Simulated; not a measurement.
# BeSO: from a guess to a relaxed structure, part 3 of 4

Where does this trial cell of BeSO go when cell and atoms are let free?

DFT PBE, scalar-relativistic, plane waves, PAW. The steps go on from the part before.

**5. Final relaxation**

The end of the coarse run is made exact in the group found at a tolerance of 0.06 Å and reduced to its primitive cell.

File input.yaml:

```yaml
crystal:
  lattice:
    - [2.750413181, 0.0, 0.0]
    - [0.0, 5.0407448569, 0.0]
    - [0.0, 0.0, 5.1431753222]
  atoms:
    - { symbol: Be, position: [0.0, 0.5, 0.5] }
    - { symbol: S, position: [0.0, 0.0, 0.0], spin: 0.81 }
    - { symbol: O, position: [0.5, 0.5, 0.5] }
basis:
  ecutwfc: 420
kpoints:
  mp_grid: { grid: [16, 10, 10] }
hamiltonian:
  xc: pbe
scf:
  occupations: { method: gaussian, width: 0.1 }
output:
  forces: true
  stress: true
  eigenvalues: true
  populations: true
magnetization:
  spin_polarized: true
relax:
  adjacent_minimum: "off"
  f_tol: 0.01
  max_steps: 80
  cell: { stress_tol: 0.05 }
```

On the command line:

```bash
dft run input.yaml --threads 1 --pin off --max-ram 2560MiB --backend cpu --events-out ev --progress --plain --runs-dir out
```

What it wrote:

```text
Warning: RAYON_NUM_THREADS=1 ignored (pool sized by the plan → 1); use --threads N
Engine: dft, aarch64-unknown-linux-gnu
Pseudopotentials: kind: paw
Pseudopotential: Be, paw, valence charge 2, recommended cutoff 420 eV (normal), Be.paw
Pseudopotential: S, paw, valence charge 6, recommended cutoff 420 eV (normal), S.paw
Pseudopotential: O, paw, valence charge 6, recommended cutoff 420 eV (normal), O.paw
Functional definition: PBE
  parameter kappa = 0.804
  parameter beta = 0.06672455060314922
  exchange = pbe_x(kappa = kappa, mu = beta*pi^2/3)
  correlation = pbe_c(beta = beta)
Crystal: 3 atoms, lattice volume = 71.306 Å³
Basis set: ecut = 420 eV, 1413 PW (Γ), exchange–correlation on 40×72×72 points (8 copies of the dense FFT grid, shifted against one another)
Bands: 12, of which v1, the nominal top of the filled ones, is band 7 counted from 1 (6 counted from 0)
Symmetry: 8 space group operations
Space group: Pmmm (ITA 47), of the structure as read, at distance tolerance 4.1e-5 Å
Magnetic group: BNS 47.249 (UNI 347), of the structure as read, at distance tolerance 4.1e-5 Å
k-points: 324 of 1600
Non-local potential: Be, projectors of the file, l = 0: 2, l = 1: 2, l = 2: 1
Non-local potential: S, projectors of the file, l = 0: 2, l = 1: 2, l = 2: 2
Non-local potential: O, projectors of the file, l = 0: 2, l = 1: 2, l = 2: 1
PAW form: soft (Blöchl's): semilocal exchange-correlation on the pseudo side does not see the compensation charge
PAW one-centre angular grid: Be, 110 points (default); XC on 64 Gauss nodes
PAW one-centre angular grid: S, 110 points (default); XC on 64 Gauss nodes
PAW one-centre angular grid: O, 110 points (default); XC on 64 Gauss nodes
Starting moments: Σ|m| = 0.81 μB on 1 of 3 sites
Initial wavefunctions: pseudopotential atomic-orbital guess
Functional: x = pbe(κ = 0.804, μ = 0.2195149727645171), c = pbe(β = 0.06672455060314922)
SCF iter   1: F=—  HF=-1563.079336 eV  |F-HF|=—  |Δ(HF+E_count)|=         —  Δρ=3.80e-2 (↑3.80e-2 ↓3.65e-2)  dr2=4.47e0  dr2_m=1.24e-2  M=0.838 μB ∫|m|=0.839 μB  β_m=1.00  ethr=3.10e-3  ⟨swp⟩=5.7  Hψ=51645  notcnv=0
preconditioner: auto → none  [metal: Δε(μ)=0.000 eV  Ē_g=11.311 eV  σ=0.100 eV  W_gap=0.00  n_scr=8 (ndim 8)  ℏωp=15.2 eV  f_vac=0.044  D(μ)=2.42/eV (n_scr^D=12)  sad-step TF]
SCF iter   2: F=—  HF=-1562.166992 eV  |F-HF|=—  |Δ(HF+E_count)|=   9.12e-1  Δρ=1.95e-2 (↑1.95e-2 ↓1.84e-2)  dr2=1.36e0  dr2_m=7.54e-3  M=0.937 μB ∫|m|=0.939 μB  β_m=1.00  ethr=3.10e-3  ⟨swp⟩=2.1  Hψ=20318  notcnv=0  defer=435
SCF iter   3: F=—  HF=-1561.851161 eV  |F-HF|=—  |Δ(HF+E_count)|=   3.16e-1  Δρ=1.17e-2 (↑1.13e-2 ↓1.17e-2)  dr2=1.87e-1  dr2_m=8.01e-3  M=1.080 μB ∫|m|=1.083 μB  β_m=1.00  ethr=3.10e-3  ⟨swp⟩=2.1  Hψ=20336  notcnv=0  defer=443
SCF iter   4: F=—  HF=-1561.832147 eV  |F-HF|=—  |Δ(HF+E_count)|=   1.90e-2  Δρ=3.25e-3 (↑3.25e-3 ↓2.66e-3)  dr2=2.71e-2  dr2_m=1.26e-3  M=1.124 μB ∫|m|=1.133 μB  β_m=1.00  ethr=1.34e-3  ⟨swp⟩=2.0  Hψ=19856  notcnv=0  defer=440
SCF iter   5: F=—  HF=-1561.832810 eV  |F-HF|=—  |Δ(HF+E_count)|=   6.63e-4  Δρ=1.28e-3 (↑7.41e-4 ↓1.28e-3)  dr2=3.18e-3  dr2_m=1.71e-4  M=1.125 μB ∫|m|=1.137 μB  β_m=0.30  ethr=1.94e-4  ⟨swp⟩=2.1  Hψ=13300  notcnv=0  defer=440
Mixer restart at iter 5: flushing history
spin-set hold released at iteration 5 (site moments contracting): the magnetisation degrees of freedom join the quasi-Newton model from the next iteration; the mixer history was flushed
SCF iter   6: F=—  HF=-1561.832075 eV  |F-HF|=—  |Δ(HF+E_count)|=   7.35e-4  Δρ=6.54e-4 (↑6.54e-4 ↓5.07e-4)  dr2=7.11e-4  dr2_m=5.03e-5  M=1.125 μB ∫|m|=1.137 μB  β_m=0.40  ethr=2.27e-5  ⟨swp⟩=1.1  Hψ=12883  notcnv=0  defer=437
SCF iter   7: F=—  HF=-1561.831974 eV  |F-HF|=—  |Δ(HF+E_count)|=   1.01e-4  Δρ=4.42e-4 (↑2.69e-4 ↓4.42e-4)  dr2=2.34e-4  dr2_m=2.86e-5  M=1.125 μB ∫|m|=1.138 μB  β_m=0.49  ethr=5.08e-6  ⟨swp⟩=2.5  Hψ=11663  notcnv=0  defer=437
SCF iter   8: F=—  HF=-1561.831984 eV  |F-HF|=—  |Δ(HF+E_count)|=   9.37e-6  Δρ=9.28e-5 (↑7.04e-5 ↓9.28e-5)  dr2=3.88e-6  dr2_m=3.19e-6  M=1.125 μB ∫|m|=1.139 μB  β_m=0.58  ethr=1.67e-6  ⟨swp⟩=2.8  Hψ=12845  notcnv=0  defer=437
SCF iter   9: F=—  HF=-1561.832507 eV  |F-HF|=—  |Δ(HF+E_count)|=   5.23e-4  Δρ=4.34e-5 (↑2.95e-5 ↓4.34e-5)  dr2=4.17e-7  dr2_m=7.36e-7  M=1.125 μB ∫|m|=1.139 μB  β_m=0.72  ethr=2.77e-8  ⟨swp⟩=2.0  Hψ=11954  notcnv=0  defer=437
SCF iter  10: F=—  HF=-1561.832508 eV  |F-HF|=—  |Δ(HF+E_count)|=   6.40e-7  Δρ=9.99e-6 (↑9.99e-6 ↓8.84e-6)  dr2=9.76e-9  dr2_m=5.64e-8  M=1.125 μB ∫|m|=1.139 μB  β_m=0.86  ethr=7.14e-10  ⟨swp⟩=9.1  Hψ=44782  notcnv=0
SCF iter  11: F=—  HF=-1561.832508 eV  |F-HF|=—  |Δ(HF+E_count)|=   2.64e-8  Δρ=1.93e-6 (↑1.03e-6 ↓1.93e-6)  dr2=1.53e-9  dr2_m=1.20e-9  M=1.125 μB ∫|m|=1.139 μB  β_m=0.88  ethr=6.97e-11  ⟨swp⟩=3.9  Hψ=21560  notcnv=0
SCF iter  12: F=-1561.832508 eV  HF=-1561.832508 eV  |F-HF|=2.02e-11  |Δ(HF+E_count)|=  4.97e-10  Δρ=2.65e-7 (↑1.37e-7 ↓2.65e-7)  dr2=4.33e-11  dr2_m=2.02e-11  M=1.125 μB ∫|m|=1.139 μB  ethr=1.09e-11  ⟨swp⟩=3.0  Hψ=17916  notcnv=0
SCF 1 converged in 12 iterations: F = -1561.832508 eV  dr2 = 4.33e-11
relax step   1: F+E_penalty+E_count = -1561.83250779 eV  Δ(F+E_penalty+E_count) = +0.000e0 eV  max|allowed force component| = 1.762e-29 eV/Å  Δτ_max = 0.0000 Å  P = +0.863 GPa  Ω = 71.306 Å³  (12 SCF iters, dr2 threshold 1.00e-7 eV, accepted)
Crystal: 3 atoms, lattice volume = 71.636 Å³
Basis set: ecut = 420 eV, 1421 PW (Γ), exchange–correlation on 40×72×72 points (8 copies of the dense FFT grid, shifted against one another)
Initial density: handed on by an earlier stage of this run
Starting moments: Σ|m| = 0.81 μB on 1 of 3 sites; this step starts from the density that it was given
Initial wavefunctions: those handed on with the density
iter 1 solved again at ethr=8.44e-6 eV; its pass at ethr=3.10e-3 eV (dr2=1.18e-3 eV) is discarded
SCF iter   1: F=—  HF=-1561.835689 eV  |F-HF|=—  |Δ(HF+E_count)|=         —  Δρ=7.42e-4 (↑5.64e-4 ↓7.42e-4)  dr2=1.30e-3  dr2_m=1.29e-5  M=1.125 μB ∫|m|=1.140 μB  β_m=0.30  ethr=8.44e-6  ⟨swp⟩=2.7  Hψ=54329  notcnv=0
preconditioner: auto → none  [metal: Δε(μ)=0.002 eV  Ē_g=12.346 eV  σ=0.100 eV  W_gap=0.01  n_scr=8 (ndim 8)  ℏωp=16.4 eV  f_vac=0.116  D(μ)=1.08/eV (n_scr^D=4)]
SCF iter   2: F=—  HF=-1561.835374 eV  |F-HF|=—  |Δ(HF+E_count)|=   3.14e-4  Δρ=2.33e-4 (↑2.32e-4 ↓2.33e-4)  dr2=8.99e-5  dr2_m=8.20e-7  M=1.125 μB ∫|m|=1.140 μB  β_m=0.29  ethr=8.44e-6  ⟨swp⟩=2.1  Hψ=11032  notcnv=0
SCF iter   3: F=—  HF=-1561.835348 eV  |F-HF|=—  |Δ(HF+E_count)|=   2.64e-5  Δρ=1.33e-4 (↑1.33e-4 ↓1.22e-4)  dr2=2.73e-5  dr2_m=5.20e-7  M=1.125 μB ∫|m|=1.140 μB  β_m=0.50  ethr=6.42e-7  ⟨swp⟩=2.1  Hψ=11748  notcnv=0
SCF iter   4: F=—  HF=-1561.835335 eV  |F-HF|=—  |Δ(HF+E_count)|=   1.34e-5  Δρ=2.91e-5 (↑2.91e-5 ↓2.58e-5)  dr2=1.03e-6  dr2_m=5.21e-8  M=1.125 μB ∫|m|=1.140 μB  β_m=0.59  ethr=1.95e-7  ⟨swp⟩=2.6  Hψ=10846  notcnv=0
iter 5 did not close the SCF: its close was put off for a magnetic moment that had not settled (scf_convergence_deferred on its scf_iter line)
SCF iter   5: F=-1561.835334 eV  HF=-1561.835334 eV  |F-HF|=6.23e-9  |Δ(HF+E_count)|=   3.74e-7  Δρ=3.86e-6 (↑3.86e-6 ↓3.38e-6)  dr2=9.69e-9  dr2_m=3.90e-9  M=1.125 μB ∫|m|=1.140 μB  β_m=0.69  ethr=2.14e-9  ⟨swp⟩=5.7  Hψ=38409  notcnv=0
iter 6 did not close the SCF: its close was put off until two iterations running show no level that it waits for move by more than its bar (scf_convergence_deferred on its scf_iter line)
SCF iter   6: F=-1561.835334 eV  HF=-1561.835334 eV  |F-HF|=2.36e-10  |Δ(HF+E_count)|=   9.39e-9  Δρ=5.29e-7 (↑4.91e-7 ↓5.29e-7)  dr2=1.59e-10  dr2_m=1.34e-10  M=1.125 μB ∫|m|=1.140 μB  β_m=0.71  ethr=6.92e-11  ⟨swp⟩=1.4  Hψ=23315  notcnv=0
SCF iter   7: F=-1561.835334 eV  HF=-1561.835334 eV  |F-HF|=2.48e-11  |Δ(HF+E_count)|=  3.31e-10  Δρ=1.80e-7 (↑1.49e-7 ↓1.80e-7)  dr2=8.90e-12  dr2_m=1.66e-11  M=1.125 μB ∫|m|=1.140 μB  ethr=1.14e-12  ⟨swp⟩=1.0  Hψ=22479  notcnv=0
SCF 2 converged in 7 iterations: F = -1561.835334 eV  dr2 = 8.90e-12
relax step   2: F+E_penalty+E_count = -1561.83533428 eV  Δ(F+E_penalty+E_count) = -2.826e-3 eV  max|allowed force component| = 1.604e-29 eV/Å  Δτ_max = 0.0000 Å  P = +0.362 GPa  Ω = 71.636 Å³  energy of the carried Pulay correction = -2.790e-4 eV  (7 SCF iters, dr2 threshold 3.00e-7 eV, accepted)
Crystal: 3 atoms, lattice volume = 71.791 Å³
Basis set: ecut = 420 eV, 1429 PW (Γ), exchange–correlation on 40×72×72 points (8 copies of the dense FFT grid, shifted against one another)
iter 1 solved again at ethr=3.77e-6 eV; its pass at ethr=3.10e-3 eV (dr2=5.28e-4 eV) is discarded
SCF iter   1: F=—  HF=-1561.836117 eV  |F-HF|=—  |Δ(HF+E_count)|=         —  Δρ=5.25e-4 (↑3.90e-4 ↓5.25e-4)  dr2=6.01e-4  dr2_m=7.83e-6  M=1.125 μB ∫|m|=1.140 μB  β_m=0.30  ethr=3.77e-6  ⟨swp⟩=2.4  Hψ=53671  notcnv=0
preconditioner: auto → none  [metal: Δε(μ)=0.001 eV  Ē_g=12.329 eV  σ=0.100 eV  W_gap=0.00  n_scr=8 (ndim 8)  ℏωp=16.4 eV  f_vac=0.116  D(μ)=1.08/eV (n_scr^D=4)]
SCF iter   2: F=—  HF=-1561.835971 eV  |F-HF|=—  |Δ(HF+E_count)|=   1.46e-4  Δρ=1.69e-4 (↑1.69e-4 ↓1.55e-4)  dr2=4.30e-5  dr2_m=5.59e-7  M=1.125 μB ∫|m|=1.140 μB  β_m=0.29  ethr=3.77e-6  ⟨swp⟩=2.1  Hψ=11317  notcnv=0
SCF iter   3: F=—  HF=-1561.835958 eV  |F-HF|=—  |Δ(HF+E_count)|=   1.30e-5  Δρ=9.80e-5 (↑9.80e-5 ↓8.56e-5)  dr2=1.31e-5  dr2_m=4.60e-7  M=1.125 μB ∫|m|=1.140 μB  β_m=0.50  ethr=3.07e-7  ⟨swp⟩=2.0  Hψ=11445  notcnv=0
SCF iter   4: F=—  HF=-1561.835952 eV  |F-HF|=—  |Δ(HF+E_count)|=   6.14e-6  Δρ=2.59e-5 (↑2.59e-5 ↓2.12e-5)  dr2=7.27e-7  dr2_m=5.84e-8  M=1.125 μB ∫|m|=1.140 μB  β_m=0.57  ethr=9.32e-8  ⟨swp⟩=2.6  Hψ=10852  notcnv=0
iter 5 did not close the SCF: its close was put off for a magnetic moment that had not settled (scf_convergence_deferred on its scf_iter line)
SCF iter   5: F=-1561.835952 eV  HF=-1561.835952 eV  |F-HF|=6.14e-9  |Δ(HF+E_count)|=   2.57e-7  Δρ=4.27e-6 (↑4.27e-6 ↓3.66e-6)  dr2=8.75e-9  dr2_m=5.90e-9  M=1.125 μB ∫|m|=1.140 μB  β_m=0.67  ethr=2.14e-9  ⟨swp⟩=5.4  Hψ=37143  notcnv=0
SCF iter   6: F=-1561.835952 eV  HF=-1561.835952 eV  |F-HF|=2.47e-10  |Δ(HF+E_count)|=   9.52e-9  Δρ=7.60e-7 (↑5.87e-7 ↓7.60e-7)  dr2=1.41e-10  dr2_m=2.68e-10  M=1.125 μB ∫|m|=1.140 μB  ethr=6.25e-11  ⟨swp⟩=1.5  Hψ=23061  notcnv=0
SCF 3 converged in 6 iterations: F = -1561.835952 eV  dr2 = 1.41e-10
relax step   3: F+E_penalty+E_count = -1561.83595180 eV  Δ(F+E_penalty+E_count) = -6.175e-4 eV  max|allowed force component| = 2.235e-30 eV/Å  Δτ_max = 0.0000 Å  P = -0.003 GPa  Ω = 71.791 Å³  energy of the carried Pulay correction = -3.896e-4 eV  (6 SCF iters, dr2 threshold 3.00e-7 eV, accepted)
Initial wavefunctions: pseudopotential atomic-orbital guess (no wavefunctions were taken with the density)
iter 1 solved again at ethr=6.87e-7 eV; its pass at ethr=3.10e-3 eV (dr2=9.62e-5 eV) is discarded
SCF iter   1: F=—  HF=-1561.836256 eV  |F-HF|=—  |Δ(HF+E_count)|=         —  Δρ=2.83e-5 (↑2.83e-5 ↓2.76e-5)  dr2=1.39e-7  dr2_m=3.51e-10  M=1.125 μB ∫|m|=1.140 μB  β_m=0.30  ethr=6.87e-7  ⟨swp⟩=3.0  Hψ=74629  notcnv=0
eigensolver tolerance schedule: the retry pair's looser diagonalisation over-reported the residual by 690.64 of it (diagonalisation noise at 0.18 of the residual, at the tolerance the schedule requests for it); recorded, not acted on — ethr = c·dr2/N_el stays at c = 1.0e-1
preconditioner: auto → none  [metal: Δε(μ)=0.001 eV  Ē_g=12.340 eV  σ=0.100 eV  W_gap=0.01  n_scr=8 (ndim 8)  ℏωp=16.4 eV  f_vac=0.116  D(μ)=1.08/eV (n_scr^D=4)]
SCF iter   2: F=—  HF=-1561.836319 eV  |F-HF|=—  |Δ(HF+E_count)|=   6.30e-5  Δρ=1.94e-5 (↑1.94e-5 ↓1.89e-5)  dr2=5.89e-8  dr2_m=4.80e-10  M=1.125 μB ∫|m|=1.140 μB  β_m=0.45  ethr=9.93e-10  ⟨swp⟩=2.1  Hψ=11936  notcnv=0
SCF iter   3: F=—  HF=-1561.836369 eV  |F-HF|=—  |Δ(HF+E_count)|=   4.99e-5  Δρ=8.63e-6 (↑8.63e-6 ↓8.47e-6)  dr2=2.05e-8  dr2_m=4.43e-11  M=1.125 μB ∫|m|=1.140 μB  β_m=0.46  ethr=4.21e-10  ⟨swp⟩=2.1  Hψ=10875  notcnv=0
SCF iter   4: F=—  HF=-1561.836380 eV  |F-HF|=—  |Δ(HF+E_count)|=   1.12e-5  Δρ=6.60e-7 (↑6.16e-7 ↓6.60e-7)  dr2=2.03e-10  dr2_m=1.25e-11  M=1.125 μB ∫|m|=1.140 μB  β_m=0.47  ethr=1.46e-10  ⟨swp⟩=2.0  Hψ=12159  notcnv=0
SCF iter   5: F=—  HF=-1561.836379 eV  |F-HF|=—  |Δ(HF+E_count)|=   1.13e-6  Δρ=3.39e-7 (↑2.59e-7 ↓3.39e-7)  dr2=4.88e-11  dr2_m=9.46e-12  M=1.125 μB ∫|m|=1.140 μB  β_m=0.65  ethr=1.00e-12  ⟨swp⟩=7.7  Hψ=44304  notcnv=0
SCF iter   6: F=-1561.836379 eV  HF=-1561.836379 eV  |F-HF|=7.73e-12  |Δ(HF+E_count)|=   5.69e-9  Δρ=6.14e-8 (↑6.14e-8 ↓3.99e-8)  dr2=1.41e-12  dr2_m=1.38e-12  M=1.125 μB ∫|m|=1.140 μB  ethr=1.00e-12  ⟨swp⟩=5.4  Hψ=28443  notcnv=0
SCF 4 converged in 6 iterations: F = -1561.836379 eV  dr2 = 1.41e-12
relax step   4: F+E_penalty+E_count = -1561.83637927 eV  Δ(F+E_penalty+E_count) = -4.275e-4 eV  max|allowed force component| = 1.972e-30 eV/Å  Δτ_max = 0.0000 Å  P = +0.009 GPa  Ω = 71.791 Å³  stress off target by 4.98e-2 GPa  SCF on the basis re-selected at this cell (its energy is not comparable with the rows above)  (6 SCF iters)
basis re-selected at this cell: Δ(F+E_penalty+E_count) = -4.275e-4 eV, ΔP = +0.012 GPa vs the last step (what re-selecting the basis moved, of the pressure what is left beyond the Pulay correction that the steps carried, after the strain that the cell walked since its last selection, with what the two solves' SCF thresholds leave and, on support functions, any second-order correction that the steps lacked; it is no measure of the basis error at this ecutwfc). This SCF's stress stands 4.98e-2 GPa from its target on what of the cell is left free (relax.cell.stress_tol is 5.00e-2 GPa) and its largest allowed force component is 1.97e-30 eV/Å (relax.f_tol is 1.00e-2 eV/Å): within both
SCF converged after 6 iterations
Magnetization: 1.1250 μB (7.5625 up, 6.4375 down)
Absolute magnetization: 1.1382 μB (∫|ρ↑−ρ↓|, with the PAW one-centre terms)
Spin contamination: 0.0024 ħ² per cell (⟨S²⟩ above its minimum at these occupations)
Per-site moments (μB) at R_I (Å): [(-0.00020340361353431155, 0.571077980716287), (0.8198805497559135, 1.142155961432574), (0.035410716779370265, 0.571077980716287)]
Free energy (F): -1561.836379 eV
Harris-Foulkes:  -1561.836379 eV  (|F-HF|=7.73e-12)
Internal energy: -1561.830980 eV  (E = F + TS)
E sigma→0 (E₀):  -1561.833680 eV
Entropy (-TS):   -0.005399 eV (-1.800 meV/atom)
Fermi energy:    -0.992084 eV
--- Per-component energies (eV) ---
  E_band       = -88.105977
  E_kinetic    = 297.888256
  E_local      = -795.492046  (includes V_loc(G=0)·N_el)
  E_nonlocal   = 83.560432
  E_hartree    = 282.769051
  E_xc         = -186.342855
  E_vxc        = -196.249611  (∫ρ·V_xc dr)
  E_paw        = -818.958243  (= ΣΔE_a)
  E_vpaw       = -43.353624  (= ΣTr[D̂ρ^β])
  E_aug_tail   = 0.002533  (compensation charges beyond the density's cutoff)
  E_ewald      = -425.258107
  E_smearing   = -0.005399  (= −TS)
  E_closure    = -0.000000  (closes the sum)
  Σ components = -1561.836379   (vs F -1561.836379, Δ=0.00e0)
--- Forces (eV/Å), atoms counted from 1 ---
  atom   1  Be     0.00000000    -0.00000000     0.00000000
  atom   2  S     -0.00000000     0.00000000     0.00000000
  atom   3  O      0.00000000    -0.00000000     0.00000000
  max |Σ_I F_I| component: 3.55e-30 eV/Å
--- Stress (GPa, compression-positive) ---
        0.049772      -0.000000       0.000000
       -0.000000      -0.011670      -0.000000
        0.000000      -0.000000      -0.010836
  P = ⅓ Tr σ = 0.0091 GPa (0.091 kbar)
--- Band table (eV; the first three rows and the last of 648) ---
  k-point 0 ↑: bands = ["-17.5194", "-13.2658", "-5.4231", "-3.4897", "-3.4475", "-2.2759", "-2.2624", "2.0962", "3.6696", "5.8612", "8.4478", "9.8817"]
  k-point 1 ↑: bands = ["-17.5190", "-13.2657", "-5.4230", "-3.4772", "-3.4255", "-2.3191", "-2.3055", "2.0964", "3.7953", "5.9363", "8.3745", "9.7099"]
  k-point 2 ↑: bands = ["-17.5180", "-13.2654", "-5.4228", "-3.4375", "-3.3622", "-2.4699", "-2.3887", "2.0970", "4.1466", "6.1295", "8.2265", "9.3419"]
  k-point 323 ↓: bands = ["-17.7957", "-10.2654", "-4.8624", "-4.1645", "-1.6315", "-1.6268", "-0.1622", "-0.1502", "6.8190", "6.8653", "7.5557", "7.6084"]
--- Relaxed structure (3 steps of the walk, 3 accepted, 1 SCFs on fresh bases) ---
  F+E_penalty+E_count = -1561.83637927 eV   max|allowed force component| = 1.972e-30 eV/Å   (the final SCF, on the basis selected at the relaxed cell)
  cell:  # Å, volume = 71.7914 Å³
    - [2.76886293680624, -8.94187246150811e-34, -1.3732161280173171e-33]
    - [-1.638797324444714e-33, 5.040757039004382, 1.1705695174605101e-33]
    - [-2.328994351185764e-33, 1.194356077531161e-33, 5.143691564634915]
  atoms:
    - { symbol: Be, position: [-9.290851293762555e-35, 0.5, 0.49999999999999994] }
    - { symbol: S, position: [-9.372909842971448e-35, 1.6472184286297693e-83, -2.5326895505174462e-34] }
    - { symbol: O, position: [0.5, 0.5, 0.49999999999999994] }
--- Löwdin populations: 3 sites ---
  site symbol       q [e]    m [muB]
     0     Be      0.3507    -0.0027
     1      S      6.0041     1.0765
     2      O      7.4121     0.0532
  spilling = 0.016651 (of n_electrons = 14.000000)
```

Run time: 2.3 min. Hardware: 1 thread of Arm Neoverse V2, shared host; peak memory 0.72 GiB.

The steps of the relaxation:

```
step  E - E(step 1) (eV/cell)  largest force component (eV/Å)  pressure (GPa)  volume (Å³)
   1                   0.0000                          0.0000            0.86        71.31
   2                  -0.0028                          0.0000            0.36        71.64
   3                  -0.0034                          0.0000            0.00        71.79
   4                  -0.0039                          0.0000            0.01        71.79
```

Step 1 is the start. Step 4 repeats the geometry before it on a plane-wave basis chosen anew for that cell, so its energy need not be comparable with the rows above.

|  | before | after | change |
| --- | --- | --- | --- |
| a (Å) | 2.750 | 2.769 | +0.7 % |
| b (Å) | 5.041 | 5.041 | 0.0 % |
| c (Å) | 5.143 | 5.144 | 0.0 % |
| volume (Å³/atom) | 23.77 | 23.93 | +0.7 % |
| shortest distance (Å) | 1.375 | 1.384 | +0.7 % |
| space group (0.01 Å) | Pmmm | Pmmm | same |

The run keeps the 8 symmetry operations of the start, so it could not have lowered the symmetry.

Site by site:

| atom | moment in the atom's sphere (μB) | Löwdin electrons |
| --- | --- | --- |
| Be1 | 0.00 | 0.35 |
| S2 | 0.82 | 6.00 |
| O3 | 0.04 | 7.41 |

The Löwdin counts miss 0.23 of the 14 electrons, which the atomic orbitals do not span, so they are no charges.

(Continued in part 4 of 4.)
